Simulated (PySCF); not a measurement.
# CdH radical: EPR parameters

Wanted: EPR parameters for CdH radical (`[CdH]`).

Computed with PySCF 2.14.0 and routines of our own; the level stands in each step. Atoms count from 0.

**What was measured.**

From Aldegunde, Hutson, Hyperfine structure of 2Sigma molecules containing alkaline-earth atoms, arXiv:1711.09467, for the gas: a(iso) of 111Cd -3766.3 MHz.

The results are compared with them further down.

## Step 1: The system as given

2 atoms, charge 0, multiplicity 2; geometry from: GFN2-xTB.

## Step 2: Geometry optimisation at PBE0-D3(BJ)/def2-SVP

Job settings and geometry (Å):

```
{"job": {"xc": "PBE0", "basis": "def2-SVP", "d3": "d3bj", "grid": 1, "maxiter": 30, "shake": 0.01, "kind": "geom"}, "charge": 0, "multiplicity": 2}
Cd     1.037330    -0.029640     0.002770
H     -1.019840     0.000830    -0.014900
```

On the command line:

```
$ OMP_NUM_THREADS=1 python heavy_run.py task.json out
```

The driver reads the jobs from task.json and runs them one after another.

Log:

```text
step   0  E = -168.25697151  max force = 0.018874
step   1  E = -168.26275493  max force = 0.009400
step   2  E = -168.26350558  max force = 0.002123
step   3  E = -168.26353297  max force = 0.000441
step   4  E = -168.26353433  max force = 0.000013
optimisation converged
```

It took 4.9 s on 1 thread of Arm Neoverse V1, shared host; peak memory 0.24 GiB.

Along the way:

```csv
step,energy from step 0 (eV),largest force component (eV/Å)
0,0.0000,0.9705
1,-0.1574,0.4834
2,-0.1778,0.1092
3,-0.1785,0.0227
4,-0.1786,0.0007
```

The bond:

```csv
bond,before (Å),after (Å),change (Å)
Cd0–H1,2.057,1.777,-0.280
```

The final coordinates are the input of the step that follows.

```csv
at the end point,value
point group (found at 0.08 Å tolerance),Cinfv
"rotational constants (GHz, main isotopes)","160.1, 160.1"
dipole moment (D),0.72
⟨S²⟩,0.758
```

## Step 3: EPR parameters: PBE0/pcH-1 Cd:dyall-v2z, spin–orbit

Job settings and geometry (Å):

```
{"job": {"kind": "hepr", "xc": "PBE0", "basis": {"default": "pcH-1", "Cd": "dyall-v2z"}, "rel": "so"}, "charge": 0, "multiplicity": 2}
Cd     0.897439    -0.007344    -0.004485
H     -0.879933    -0.021474    -0.007677
```

Level: PBE0/pcH-1 Cd:dyall-v2z EPR parameters from three collinear SCF solutions, X2C with spin-orbit coupling, screened-nuclear two-electron part, Gaussian nuclei, gas phase.

Log:

```text
spin-free SCF
start: lowest of 5 solutions in x2c-SVPall, at 0.0000 0.0000 0.0000 0.0000 0.0000 Eh above it
final grid: 19776 points
cycle   1  E = -5594.2147986454  dE = -5.084e-01  |g| = 7.395e-01  |ddm| = 4.757e-01
cycle   2  E = -5594.2149151088  dE = -1.165e-04  |g| = 2.431e-02  |ddm| = 2.919e-02
cycle   3  E = -5594.2149093655  dE =  5.743e-06  |g| = 1.603e-02  |ddm| = 1.909e-02
cycle   4  E = -5594.2149499724  dE = -4.061e-05  |g| = 1.013e-02  |ddm| = 1.348e-02
cycle   5  E = -5594.2149609747  dE = -1.100e-05  |g| = 1.133e-04  |ddm| = 3.661e-03
cycle   6  E = -5594.2149609886  dE = -1.392e-08  |g| = 4.918e-05  |ddm| = 2.463e-04
cycle   7  E = -5594.2149609923  dE = -3.717e-09  |g| = 2.114e-05  |ddm| = 1.411e-04
converged SCF energy = -5594.2149609923
two-component SCF, magnetisation along principal axis 1
cycle   1  E = -5593.7137869605  dE = -5.594e+03  |FDS-SDF| = 8.111e+01
cycle   2  E = -5594.8491682647  dE = -1.135e+00  |FDS-SDF| = 2.831e-01
cycle   3  E = -5594.8495492549  dE = -3.810e-04  |FDS-SDF| = 9.180e-03
cycle   4  E = -5594.8495538745  dE = -4.620e-06  |FDS-SDF| = 5.745e-03
cycle   5  E = -5594.8495555060  dE = -1.632e-06  |FDS-SDF| = 1.634e-03
cycle   6  E = -5594.8495558957  dE = -3.898e-07  |FDS-SDF| = 3.520e-04
cycle   7  E = -5594.8495559654  dE = -6.967e-08  |FDS-SDF| = 7.345e-05
cycle   8  E = -5594.8495559760  dE = -1.059e-08  |FDS-SDF| = 2.092e-05
converged, E = -5594.8495559760
two-component SCF, magnetisation along principal axis 2
cycle   1  E = -5593.7137869605  dE = -5.594e+03  |FDS-SDF| = 8.111e+01
cycle   2  E = -5594.8491686004  dE = -1.135e+00  |FDS-SDF| = 2.831e-01
cycle   3  E = -5594.8495497851  dE = -3.812e-04  |FDS-SDF| = 9.180e-03
cycle   4  E = -5594.8495544641  dE = -4.679e-06  |FDS-SDF| = 5.747e-03
cycle   5  E = -5594.8495561071  dE = -1.643e-06  |FDS-SDF| = 1.634e-03
cycle   6  E = -5594.8495565030  dE = -3.959e-07  |FDS-SDF| = 3.511e-04
cycle   7  E = -5594.8495565750  dE = -7.197e-08  |FDS-SDF| = 7.401e-05
cycle   8  E = -5594.8495565862  dE = -1.123e-08  |FDS-SDF| = 2.126e-05
converged, E = -5594.8495565862
two-component SCF, magnetisation along principal axis 3
cycle   1  E = -5593.7137869602  dE = -5.594e+03  |FDS-SDF| = 8.111e+01
cycle   2  E = -5594.8491686002  dE = -1.135e+00  |FDS-SDF| = 2.831e-01
cycle   3  E = -5594.8495497849  dE = -3.812e-04  |FDS-SDF| = 9.180e-03
cycle   4  E = -5594.8495544640  dE = -4.679e-06  |FDS-SDF| = 5.747e-03
cycle   5  E = -5594.8495561069  dE = -1.643e-06  |FDS-SDF| = 1.634e-03
cycle   6  E = -5594.8495565028  dE = -3.959e-07  |FDS-SDF| = 3.511e-04
cycle   7  E = -5594.8495565748  dE = -7.202e-08  |FDS-SDF| = 7.401e-05
cycle   8  E = -5594.8495565860  dE = -1.121e-08  |FDS-SDF| = 2.126e-05
converged, E = -5594.8495565860

g tensor 1.94787 1.94787 2.00103   isotropic 1.96559

Hyperfine (MHz)
atom isotope      a_iso        A1        A2        A3
  0  111Cd    -3667.23   -3958.60   -3521.54   -3521.54
  1     1H      510.82     507.90     512.28     512.28

Field gradients (au) and densities at the nuclei (bohr^-3)
atom        Vxx        Vyy        Vzz        centre      nuclear mean
  0 Cd     1.6328     1.6328    -3.2657     157236.583     153494.995
  1 H     -0.0351    -0.0351     0.0701          0.364          0.364
without picture change
  0 Cd                          -3.6053                    326695.555
```

It took 23 s on 1 thread of Arm Neoverse V1, shared host; peak memory 0.53 GiB.

From this job:

```csv
quantity,value
g(iso),1.9656
```

Mulliken spin populations:

```csv
atom,value (e)
Cd0,0.65
H1,0.35
```

Orbitals, density, ELF and potential are computed afterwards from the orbital file.

ELF in a plane through or near 2 of the atoms.

Ten even steps from ' ' (0.00) to '@' (1.00):
```
                                                        
                                  ......::::::..        
                  ....        ......::::--======--..    
              ::======::........::::::--==++****++==::  
          ..::++****++==::::::::::::::--==++******++==..
        ..==**@@@@@@%%##==::::....::::::--++**######**--
        --%%@@@@@@@@@@%%++::::::------::::==++##%%%%##++
      ..**@@@@@@@@@@@@@@**::::--++**++==::--==##%%%%%%**
      ::##@@@@@@@@@@@@@@**::::**********----==##%%%%%%##
      --%%@@@@@@@@@@@@@@**::--**++====**==----##%%%%%%##
      --%%@@@@@@@@@@@@@@**::--**++====**==----##%%%%%%##
      ::%%@@@@@@@@@@@@@@**::::**********----==##%%%%%%##
      ..**@@@@@@@@@@@@@@**::::--++**++==::--==##%%%%%%**
        --%%@@@@@@@@@@%%++::::::------::::==++##%%%%##++
        ..==**@@@@@@%%##==::::....::::::--++**######**--
          ..::++****++==::::::::::::::--==++******++==..
              ::======::........::::::--==++****++==::  
                  ....        ......::::--======--..    
                                  ......::::::..        
                                                        
```
The map spans 7.0 Å across and 5.2 Å up, centred on the molecule. Atoms in the plane (x, y in Å): Cd0 (0.9, 0.0), H1 (-0.9, 0.0).

log10 of the density (e/Å³) in the same plane.

Ten even steps from '0' (-4.0) to '9' (3.7):
```
0000000000011111111111111000
0000000011111112222221111110
0000011111122222222222221111
0000111122222223333332222111
0000111222223333333333222211
0001122223333333444333332221
0001122333333444454443332221
0011222334444445555544333222
0111223344444456676654433222
0111223345554556797654433222
0111223345554556797654433222
0111223344444456676654433222
0011222334444445555544333222
0001122333333444454443332221
0001122223333333444333332221
0000111222223333333333222211
0000111122222223333332222111
0000011111122222222222221111
0000000011111112222221111110
0000000000011111111111111000
```
The map spans 7.0 Å across and 5.2 Å up, centred on the molecule. Atoms in the plane (x, y in Å): Cd0 (0.9, 0.0), H1 (-0.9, 0.0).

On the surface of density 0.002 e/bohr³ the electrostatic potential runs from -0.62 to 1.21 V.

The spin density lies nearest to Cd0 70 %; H1 30 %.

## Step 4: EPR parameters: PBE0/pcH-1 Cd:dyall-v2z, spin-free

Job settings and geometry (Å):

```
{"job": {"kind": "hepr", "xc": "PBE0", "basis": {"default": "pcH-1", "Cd": "dyall-v2z"}, "rel": "sf"}, "charge": 0, "multiplicity": 2}
Cd     0.897439    -0.007344    -0.004485
H     -0.879933    -0.021474    -0.007677
```

Method: PBE0/pcH-1 Cd:dyall-v2z EPR parameters from three collinear SCF solutions, X2C without spin-orbit coupling, Gaussian nuclei, gas phase.

Log:

```text
spin-free SCF
start: lowest of 5 solutions in x2c-SVPall, at 0.0000 0.0000 0.0000 0.0000 0.0000 Eh above it
final grid: 19776 points
cycle   1  E = -5594.2147986454  dE = -5.084e-01  |g| = 7.395e-01  |ddm| = 4.757e-01
cycle   2  E = -5594.2149151088  dE = -1.165e-04  |g| = 2.431e-02  |ddm| = 2.919e-02
cycle   3  E = -5594.2149093655  dE =  5.743e-06  |g| = 1.603e-02  |ddm| = 1.909e-02
cycle   4  E = -5594.2149499724  dE = -4.061e-05  |g| = 1.013e-02  |ddm| = 1.348e-02
cycle   5  E = -5594.2149609747  dE = -1.100e-05  |g| = 1.133e-04  |ddm| = 3.661e-03
cycle   6  E = -5594.2149609886  dE = -1.392e-08  |g| = 4.918e-05  |ddm| = 2.463e-04
cycle   7  E = -5594.2149609923  dE = -3.717e-09  |g| = 2.114e-05  |ddm| = 1.411e-04
converged SCF energy = -5594.2149609923
two-component SCF, magnetisation along principal axis 1
cycle   1  E = -5594.2149609922  dE = -5.594e+03  |FDS-SDF| = 2.990e-05
cycle   2  E = -5594.2149609932  dE = -1.000e-09  |FDS-SDF| = 2.392e-05
converged, E = -5594.2149609932
two-component SCF, magnetisation along principal axis 2
cycle   1  E = -5594.2149609923  dE = -5.594e+03  |FDS-SDF| = 2.990e-05
cycle   2  E = -5594.2149609932  dE = -9.741e-10  |FDS-SDF| = 2.392e-05
converged, E = -5594.2149609932
two-component SCF, magnetisation along principal axis 3
cycle   1  E = -5594.2149609922  dE = -5.594e+03  |FDS-SDF| = 2.990e-05
cycle   2  E = -5594.2149609932  dE = -1.009e-09  |FDS-SDF| = 2.392e-05
converged, E = -5594.2149609932

g tensor 2.00241 2.00255 2.00255   isotropic 2.00250

Hyperfine (MHz)
atom isotope      a_iso        A1        A2        A3
  0  111Cd    -3692.47   -3905.22   -3586.09   -3586.09
  1     1H      512.69     509.34     514.37     514.37

Field gradients (au) and densities at the nuclei (bohr^-3)
atom        Vxx        Vyy        Vzz        centre      nuclear mean
  0 Cd     1.6266     1.6266    -3.2531     157173.144     153431.469
  1 H     -0.0351    -0.0351     0.0701          0.365          0.365
without picture change
  0 Cd                          -3.5942                    326704.283
```

Wall time 13 s (1 thread of Arm Neoverse V1, shared host); peak memory 0.53 GiB.

In short:

```csv
quantity,value
g(iso),2.0025
```

## Step 5: EPR parameters: PBE0/pcH-1 Cd:dyall-v2z, non-relativistic

Job settings and geometry (Å):

```
{"job": {"kind": "hepr", "xc": "PBE0", "basis": {"default": "pcH-1", "Cd": "dyall-v2z"}, "rel": "nr"}, "charge": 0, "multiplicity": 2}
Cd     0.897439    -0.007344    -0.004485
H     -0.879933    -0.021474    -0.007677
```

Method: PBE0/pcH-1 Cd:dyall-v2z EPR parameters from three collinear SCF solutions, non-relativistic, Gaussian nuclei, gas phase.

Log:

```text
non-relativistic SCF
start: lowest of 5 solutions in x2c-SVPall, at 0.0000 0.0000 0.0000 0.0000 0.0000 Eh above it
final grid: 19776 points
cycle   1  E = -5467.5201728959  dE = -1.033e+02  |g| = 4.330e+00  |ddm| = 1.140e+00
cycle   2  E = -5467.5505768918  dE = -3.040e-02  |g| = 1.433e+00  |ddm| = 4.817e-01
cycle   3  E = -5467.5934564082  dE = -4.288e-02  |g| = 7.774e-01  |ddm| = 6.008e-01
cycle   4  E = -5467.6617671650  dE = -6.831e-02  |g| = 1.302e-01  |ddm| = 3.540e-01
cycle   5  E = -5467.6648761582  dE = -3.109e-03  |g| = 3.732e-03  |ddm| = 7.801e-02
cycle   6  E = -5467.6648810339  dE = -4.876e-06  |g| = 1.879e-03  |ddm| = 5.679e-03
cycle   7  E = -5467.6648827598  dE = -1.726e-06  |g| = 3.803e-04  |ddm| = 2.098e-03
cycle   8  E = -5467.6648830970  dE = -3.373e-07  |g| = 1.746e-04  |ddm| = 1.598e-03
cycle   9  E = -5467.6648831635  dE = -6.651e-08  |g| = 3.083e-05  |ddm| = 8.497e-04
cycle  10  E = -5467.6648831655  dE = -1.929e-09  |g| = 9.262e-06  |ddm| = 1.517e-04
converged SCF energy = -5467.6648831655
two-component SCF, magnetisation along principal axis 1
cycle   1  E = -5467.6648831654  dE = -5.468e+03  |FDS-SDF| = 1.310e-05
cycle   2  E = -5467.6648831654  dE = -1.819e-11  |FDS-SDF| = 1.662e-05
converged, E = -5467.6648831654
two-component SCF, magnetisation along principal axis 2
cycle   1  E = -5467.6648831654  dE = -5.468e+03  |FDS-SDF| = 1.310e-05
cycle   2  E = -5467.6648831655  dE = -5.002e-11  |FDS-SDF| = 1.662e-05
converged, E = -5467.6648831655
two-component SCF, magnetisation along principal axis 3
cycle   1  E = -5467.6648831655  dE = -5.468e+03  |FDS-SDF| = 1.310e-05
cycle   2  E = -5467.6648831655  dE =  1.091e-11  |FDS-SDF| = 1.662e-05
converged, E = -5467.6648831655

Hyperfine (MHz)
atom isotope      a_iso        A1        A2        A3
  0  111Cd    -2971.81   -3162.49   -2876.46   -2876.46
  1     1H      422.38     420.62     423.26     423.26

Field gradients (au) and densities at the nuclei (bohr^-3)
atom        Vxx        Vyy        Vzz        centre      nuclear mean
  0 Cd     1.6134     1.6134    -3.2267      77050.671      76810.432
  1 H     -0.0376    -0.0376     0.0751          0.372          0.372
```

It took 5.7 s on 1 thread of Arm Neoverse V1, shared host; peak memory 0.46 GiB.

## Step 6: Summary of results

```
                                                  quantity                               value
                                               point group                               Cinfv
                      rotational constants (main isotopes)                  160.13, 160.13 GHz
      g(iso) (step 3, PBE0/pcH-1 Cd:dyall-v2z, spin–orbit)                              1.9656
      a(iso) (step 3, PBE0/pcH-1 Cd:dyall-v2z, spin–orbit)  111Cd Cd0 -3667.2, 1H H1 510.8 MHz
                     surface potential, least and greatest                  -0.62 V and 1.21 V
       g(iso) (step 4, PBE0/pcH-1 Cd:dyall-v2z, spin-free)                              2.0025
       a(iso) (step 4, PBE0/pcH-1 Cd:dyall-v2z, spin-free)  111Cd Cd0 -3692.5, 1H H1 512.7 MHz
a(iso) (step 5, PBE0/pcH-1 Cd:dyall-v2z, non-relativistic)  111Cd Cd0 -2971.8, 1H H1 422.4 MHz
```

What this shows: The optimisation took 4 steps and gained 0.179 eV; among the close pairs (by a distance rule), Cd0–H1 changed most, from 2.057 to 1.777 Å. Without spin-orbit coupling g stays near the free electron's, so those rows hold no g shift.

Measured a(iso) of 111Cd: -3766 MHz (gas; Aldegunde, Hutson, Hyperfine structure of 2Sigma molecules containing alkaline-earth atoms, arXiv:1711.09467); step 3, PBE0/pcH-1 Cd:dyall-v2z, spin–orbit gives -3667 MHz.

Measured a(iso) of 111Cd: -3766 MHz (gas; Aldegunde, Hutson, Hyperfine structure of 2Sigma molecules containing alkaline-earth atoms, arXiv:1711.09467); step 4, PBE0/pcH-1 Cd:dyall-v2z, spin-free gives -3692 MHz.

Measured a(iso) of 111Cd: -3766 MHz (gas; Aldegunde, Hutson, Hyperfine structure of 2Sigma molecules containing alkaline-earth atoms, arXiv:1711.09467); step 5, PBE0/pcH-1 Cd:dyall-v2z, non-relativistic gives -2972 MHz.
